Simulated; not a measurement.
# C2H7B2N: one molecule under many settings

Aim: run C2H7B2N under a spread of inputs, and see what each costs and gives.

Program: an electronic-structure code, Gaussian basis. Level of theory: the settings change from run to run. These are calculated values, not measurements.

### Step 1. The geometry

The structure was relaxed beforehand with PBE0-D4 in a triple-zeta def2 set.

SMILES `BC1BNC1`, 12 atoms, charge 0, spin multiplicity 1.

Atoms are counted from 1 here; the program's logs count them from 0.

Bond lengths: B1–C2 1.514 Å, B1–H6 1.202 Å, B1–H7 1.198 Å, C2–B3 1.641 Å, C2–C5 1.544 Å, C2–H8 1.092 Å, B3–N4 1.385 Å, B3–H9 1.191 Å, N4–C5 1.456 Å, N4–H10 1.006 Å, C5–H11 1.094 Å, C5–H12 1.094 Å. Angles: C2–B1–H6 120.3°, C2–B1–H7 120.7°, H6–B1–H7 118.8°, B1–C2–B3 101.5°, B1–C2–C5 120.8°, B1–C2–H8 117.4°, B3–C2–C5 82.1°, B3–C2–H8 110.8°, C5–C2–H8 115.8°, C2–B3–N4 90.8°, C2–B3–H9 137.5°, N4–B3–H9 131.8°, B3–N4–C5 94.9°, B3–N4–H10 137.9°, C5–N4–H10 127.2°, C2–C5–N4 92.2°, C2–C5–H11 113.2°, C2–C5–H12 114.6° and more.

### Step 2. LC-wPBE/6-31G*

This run has atoms shaken by 0.08 Å, finite nuclei.

in.yaml reads:

```yaml
crystal:
  periodic: [false, false, false]
  atoms:
    - {symbol: B, position_ang: [-1.251461, -0.804169, 0.774545]}
    - {symbol: C, position_ang: [-0.504798, 0.441239, 0.111748]}
    - {symbol: B, position_ang: [0.810843, 0.589792, 0.678288]}
    - {symbol: N, position_ang: [1.348272, 0.276407, -0.410685]}
    - {symbol: C, position_ang: [0.124308, 0.123558, -1.222344]}
    - {symbol: H, position_ang: [-0.892568, -2.021607, 0.481308]}
    - {symbol: H, position_ang: [-1.963917, -0.805877, 1.655947]}
    - {symbol: H, position_ang: [-1.364560, 1.162028, 0.040962]}
    - {symbol: H, position_ang: [1.133809, 0.690433, 2.012454]}
    - {symbol: H, position_ang: [2.442526, 0.374446, -0.888511]}
    - {symbol: H, position_ang: [0.111467, 0.821384, -1.984749]}
    - {symbol: H, position_ang: [0.032843, -0.718335, -1.596444]}
basis:
  gaussian: {orbitals: "6-31G*", nuclear_model: gaussian}
hamiltonian: {xc: {name: LC-wPBE}}
output: {forces: true}
```

Started as:

```console
$ dft run in.yaml --threads 4 --pin off --events-out ev --progress --plain --max-ram 10444MiB
```

Standard output, cut to the lines that bear on the results:

```text
Functional definition: LC-wPBE
  name "LC-wPBE"
  cite "Vydrov & Scuseria, J. Chem. Phys. 125, 234109 (2006) doi:10.1063/1.2409292"
  cite "Heyd & Scuseria, J. Chem. Phys. 120, 7274 (2004) doi:10.1063/1.1668634"
  cite "Ernzerhof & Perdew, J. Chem. Phys. 109, 3313 (1998) doi:10.1063/1.476928"
  cite "Perdew, Burke & Ernzerhof, Phys. Rev. Lett. 77, 3865 (1996) doi:10.1103/PhysRevLett.77.3865"
  parent pbe
[...]
1104 factors; their error is unknown
356 factors; integrals over basis functions are off by at most 1.5e-5 eV
[...]
mean field -5023.38757237 eV, -184.6060883103 hartree, gradient 2.3e-5 eV, S^2 0.000000; 0 other end points of the search recorded, 0 dependent functions left out
[...]
reference -5023.38757238 eV, -184.6060883105 hartree; 18, 18 occupied and 71, 71 virtual orbitals, 1104 factors
Total energy: -5023.38757238 eV, -184.6060883105 hartree
Atom 0 at    -1.251461    -0.804169     0.774545 Å, force     2.838487    -1.754125    -1.591064 eV/Å
Atom 1 at    -0.504798     0.441239     0.111748 Å, force    -9.520792    -1.354849    -1.119880 eV/Å
Atom 2 at     0.810843     0.589792     0.678288 Å, force     0.091927     2.397473    11.795257 eV/Å
Atom 3 at     1.348272     0.276407    -0.410685 Å, force    10.203185    -1.432319   -10.387327 eV/Å
Atom 4 at     0.124308     0.123558    -1.222344 Å, force     3.012983     7.195992     5.283594 eV/Å
Atom 5 at    -0.892568    -2.021607     0.481308 Å, force    -0.484680     1.725564     0.024929 eV/Å
Atom 6 at    -1.963917    -0.805877     1.655947 Å, force    -1.359852     0.573104     1.327645 eV/Å
Atom 7 at    -1.364560     1.162028     0.040962 Å, force     1.159478     0.193125     0.407106 eV/Å
Atom 8 at     1.133809     0.690433     2.012454 Å, force    -0.097379     0.143432    -2.909427 eV/Å
Atom 9 at     2.442526     0.374446    -0.888511 Å, force    -4.253293    -0.826405     2.123254 eV/Å
Atom 10 at     0.111467     0.821384    -1.984749 Å, force    -0.476362     2.023135    -1.516611 eV/Å
Atom 11 at     0.032843    -0.718335    -1.596444 Å, force    -1.113702    -8.884127    -3.437476 eV/Å
Dipole moment:     0.093757     0.122496    -0.512153 e Å
```

Wall time 1.1 s (4 threads of Arm Neoverse V1, shared host).

Largest force 14.631 eV/Å, dipole 2.57 D.

### Step 3. BLYP/def2-SVPD

Set apart from the defaults: charge -1, multiplicity 2, restricted open-shell orbitals.

in.yaml reads:

```yaml
crystal:
  periodic: [false, false, false]
  atoms:
    - {symbol: B, position_ang: [-1.229013, -0.903374, 0.807210]}
    - {symbol: C, position_ang: [-0.692149, 0.302039, 0.065126]}
    - {symbol: B, position_ang: [0.758104, 0.520744, 0.800767]}
    - {symbol: N, position_ang: [1.419021, 0.319196, -0.400083]}
    - {symbol: C, position_ang: [0.204556, 0.128878, -1.179774]}
    - {symbol: H, position_ang: [-0.815831, -2.003668, 0.556770]}
    - {symbol: H, position_ang: [-1.995142, -0.768505, 1.718785]}
    - {symbol: H, position_ang: [-1.286240, 1.217433, 0.098540]}
    - {symbol: H, position_ang: [1.158838, 0.765254, 1.895737]}
    - {symbol: H, position_ang: [2.366173, 0.314245, -0.739438]}
    - {symbol: H, position_ang: [0.050490, 0.906920, -1.933609]}
    - {symbol: H, position_ang: [0.138093, -0.854264, -1.655932]}
basis:
  gaussian: {orbitals: def2-SVPD}
total_charge: -1
magnetization: {spin_polarized: false, initial_magnetization: 1}
hamiltonian: {xc: {name: BLYP}}
output: {forces: true}
```

The command is unchanged.

Standard output, cut to the lines that bear on the results:

```text
Functional definition: BLYP
  name "BLYP"
  cite "Becke, Phys. Rev. A 38, 3098 (1988) doi:10.1103/PhysRevA.38.3098"
  cite "Lee, Yang & Parr, Phys. Rev. B 37, 785 (1988) doi:10.1103/PhysRevB.37.785"
[...]
1279 factors; their error is unknown
[...]
mean field -5023.59207619 eV, -184.6136036872 hartree, gradient 2.2e-5 eV, S^2 0.750000; 8 other end points of the search recorded, 0 dependent functions left out
[...]
reference -5023.59249992 eV, -184.6136192586 hartree; 19, 18 occupied and 137, 138 virtual orbitals, 1279 factors
Total energy: -5023.59249992 eV, -184.6136192586 hartree
Atom 0 at    -1.229013    -0.903374     0.807210 Å, force    -0.259730    -0.923783     0.333663 eV/Å
Atom 1 at    -0.692149     0.302039     0.065126 Å, force     0.397330     1.076357     0.147756 eV/Å
Atom 2 at     0.758104     0.520744     0.800767 Å, force    -1.360412    -0.004626     1.462100 eV/Å
Atom 3 at     1.419021     0.319196    -0.400083 Å, force     1.211164    -0.114275    -1.211338 eV/Å
Atom 4 at     0.204556     0.128878    -1.179774 Å, force    -0.098200     0.083475    -0.126147 eV/Å
Atom 5 at    -0.815831    -2.003668     0.556770 Å, force     0.200778    -0.533773    -0.058509 eV/Å
Atom 6 at    -1.995142    -0.768505     1.718785 Å, force    -0.373235     0.034987     0.509938 eV/Å
Atom 7 at    -1.286240     1.217433     0.098540 Å, force    -0.460086     0.381259    -0.250255 eV/Å
Atom 8 at     1.158838     0.765254     1.895737 Å, force     0.203600     0.178242     0.420621 eV/Å
Atom 9 at     2.366173     0.314245    -0.739438 Å, force     0.683137    -0.238057    -0.296420 eV/Å
Atom 10 at     0.050490     0.906920    -1.933609 Å, force    -0.065868     0.527926    -0.687397 eV/Å
Atom 11 at     0.138093    -0.854264    -1.655932 Å, force    -0.078479    -0.467732    -0.244013 eV/Å
Dipole moment:     0.798803     0.624125    -0.756289 e Å
```

It took 8 s on 4 threads of Arm Neoverse V1, shared host.

Largest force 1.997 eV/Å.

### Step 4. r2SCANh/def2-SVPD

Set apart from the defaults: atoms shaken by 0.03 Å, a point charge of 2.00 e beside it, D3(BJ) with three-body dispersion.

in.yaml reads:

```yaml
crystal:
  periodic: [false, false, false]
  atoms:
    - {symbol: B, position_ang: [-1.207696, -0.884222, 0.799685]}
    - {symbol: C, position_ang: [-0.708223, 0.314917, 0.031689]}
    - {symbol: B, position_ang: [0.781633, 0.530476, 0.806865]}
    - {symbol: N, position_ang: [1.405040, 0.283217, -0.394031]}
    - {symbol: C, position_ang: [0.248054, 0.141659, -1.138021]}
    - {symbol: H, position_ang: [-0.840998, -1.960268, 0.587838]}
    - {symbol: H, position_ang: [-2.004384, -0.795113, 1.740999]}
    - {symbol: H, position_ang: [-1.283110, 1.198211, 0.105639]}
    - {symbol: H, position_ang: [1.179301, 0.754894, 1.874564]}
    - {symbol: H, position_ang: [2.373395, 0.353689, -0.706483]}
    - {symbol: H, position_ang: [0.043650, 0.908478, -1.962204]}
    - {symbol: H, position_ang: [0.101784, -0.864495, -1.642789]}
basis:
  gaussian: {orbitals: def2-SVPD, point_charges: [{charge: 2.00, position_ang: [5.210, -0.016, 0.691]}]}
hamiltonian: {xc: {name: r2SCANh}, dispersion: d3bjatm}
output: {forces: true}
```

The command is unchanged.

Standard output, cut to the lines that bear on the results:

```text
Functional definition: r2SCANh
  name "r2SCANh"
  cite "Bursch, Neugebauer, Ehlert & Grimme, J. Chem. Phys. 156, 134105 (2022) doi:10.1063/5.0086040"
  cite "Furness, Kaplan, Ning, Perdew & Sun, J. Phys. Chem. Lett. 11, 8208 (2020) doi:10.1021/acs.jpclett.0c02405"
  cite "Furness, Kaplan, Ning, Perdew & Sun, J. Phys. Chem. Lett. 11, 9248 (2020) doi:10.1021/acs.jpclett.0c03077"
  parent r2scan
[...]
1279 factors; their error is unknown
[...]
mean field -5023.21870909 eV, -184.5998826991 hartree, gradient 2.4e-5 eV, S^2 0.000000; 0 other end points of the search recorded, 0 dependent functions left out
[...]
reference -5023.21872428 eV, -184.5998832573 hartree; 18, 18 occupied and 138, 138 virtual orbitals, 1279 factors
Total energy: -5023.28591708 eV, -184.6023525472 hartree
Atom 0 at    -1.207696    -0.884222     0.799685 Å, force    -1.372634     0.348360     1.104109 eV/Å
[...]
Atom 2 at     0.781633     0.530476     0.806865 Å, force    -1.980159    -0.282956    -0.032599 eV/Å
Atom 3 at     1.405040     0.283217    -0.394031 Å, force     2.831091     0.544156     1.278196 eV/Å
Atom 4 at     0.248054     0.141659    -1.138021 Å, force    -3.190011    -0.920600    -4.507671 eV/Å
Atom 5 at    -0.840998    -1.960268     0.587838 Å, force     0.698702    -1.168938    -0.358560 eV/Å
Atom 6 at    -2.004384    -0.795113     1.740999 Å, force     0.502966     0.265660    -0.600480 eV/Å
Atom 7 at    -1.283110     1.198211     0.105639 Å, force    -0.737749     1.382532    -0.130935 eV/Å
Atom 8 at     1.179301     0.754894     1.874564 Å, force     0.566021     0.260127     0.938797 eV/Å
Atom 9 at     2.373395     0.353689    -0.706483 Å, force     0.073622    -0.050310    -0.448709 eV/Å
Atom 10 at     0.043650     0.908478    -1.962204 Å, force     0.593619    -0.621438     0.987725 eV/Å
Atom 11 at     0.101784    -0.864495    -1.642789 Å, force     0.419107     0.783425     0.453340 eV/Å
Dipole moment:    -0.505527     0.189548    -0.361136 e Å
```

It took 3.8 s on 4 threads of Arm Neoverse V1, shared host.

Largest force 5.598 eV/Å, dipole 3.12 D.

### Step 5. wB97X/aug-pcseg-2

Options: coordinates scaled by 1.05, density fitting with def2-universal-jkfit.

in.yaml reads:

```yaml
crystal:
  periodic: [false, false, false]
  atoms:
    - {symbol: B, position_ang: [-1.290464, -0.948542, 0.847570]}
    - {symbol: C, position_ang: [-0.726756, 0.317141, 0.068382]}
    - {symbol: B, position_ang: [0.796009, 0.546781, 0.840805]}
    - {symbol: N, position_ang: [1.489972, 0.335156, -0.420087]}
    - {symbol: C, position_ang: [0.214784, 0.135322, -1.238762]}
    - {symbol: H, position_ang: [-0.856623, -2.103851, 0.584608]}
    - {symbol: H, position_ang: [-2.094899, -0.806930, 1.804725]}
    - {symbol: H, position_ang: [-1.350552, 1.278305, 0.103467]}
    - {symbol: H, position_ang: [1.216780, 0.803516, 1.990524]}
    - {symbol: H, position_ang: [2.484482, 0.329957, -0.776410]}
    - {symbol: H, position_ang: [0.053015, 0.952266, -2.030289]}
    - {symbol: H, position_ang: [0.144997, -0.896978, -1.738729]}
basis:
  gaussian: {orbitals: aug-pcseg-2, fitting: {mean_field: def2-universal-jkfit}}
hamiltonian: {xc: {name: wB97X}}
output: {forces: true}
```

Same command.

Standard output, cut to the lines that bear on the results:

```text
Functional definition: wB97X
  name "wB97X"
  cite "Chai & Head-Gordon, J. Chem. Phys. 128, 084106 (2008) doi:10.1063/1.2834918"
  cite "Becke, J. Chem. Phys. 107, 8554 (1997) doi:10.1063/1.475007"
[...]
  # The coefficients of nought are those of the uniform gas.
[...]
      + exact_x_lr(omega)
[...]
      + integral(e_c_pw_opposite_spin*poly(b97_u_opposite, 1, cos1, cos2, cos3, cos4))
503 factors; integrals over basis functions are off by at most 1.1e0 eV
503 factors; integrals over basis functions are off by at most 5.4e-3 eV
[...]
mean field -5030.23751020 eV, -184.8578188825 hartree, gradient 3.9e-5 eV, S^2 0.000000; 0 other end points of the search recorded, 0 dependent functions left out
[...]
reference -5030.23745152 eV, -184.8578167259 hartree; 18, 18 occupied and 373, 373 virtual orbitals, 503 factors
Total energy: -5030.23745152 eV, -184.8578167259 hartree
[...]
Atom 2 at     0.796009     0.546781     0.840805 Å, force     0.392515    -0.230447    -1.686491 eV/Å
Atom 3 at     1.489972     0.335156    -0.420087 Å, force    -0.945840     0.092008     0.521549 eV/Å
Atom 4 at     0.214784     0.135322    -1.238762 Å, force     0.123876     0.108056     0.364047 eV/Å
Atom 5 at    -0.856623    -2.103851     0.584608 Å, force    -0.426996     1.181375     0.247543 eV/Å
Atom 6 at    -2.094899    -0.806930     1.804725 Å, force     0.825005    -0.115369    -0.986241 eV/Å
Atom 7 at    -1.350552     1.278305     0.103467 Å, force     0.929393    -1.442576    -0.119664 eV/Å
Atom 8 at     1.216780     0.803516     1.990524 Å, force    -0.424271    -0.277859    -1.219799 eV/Å
Atom 9 at     2.484482     0.329957    -0.776410 Å, force    -2.030895     0.007822     0.704562 eV/Å
Atom 10 at     0.053015     0.952266    -2.030289 Å, force     0.289357    -1.189915     1.228384 eV/Å
Atom 11 at     0.144997    -0.896978    -1.738729 Å, force     0.156735     1.514001     0.811515 eV/Å
Dipole moment:     0.254236     0.149627    -0.310808 e Å
```

It took 15 s on 4 threads of Arm Neoverse V1, shared host; peak memory 1.2 GiB.

Largest force 2.150 eV/Å, dipole 2.06 D.

(Continued in part 2 of 2.)
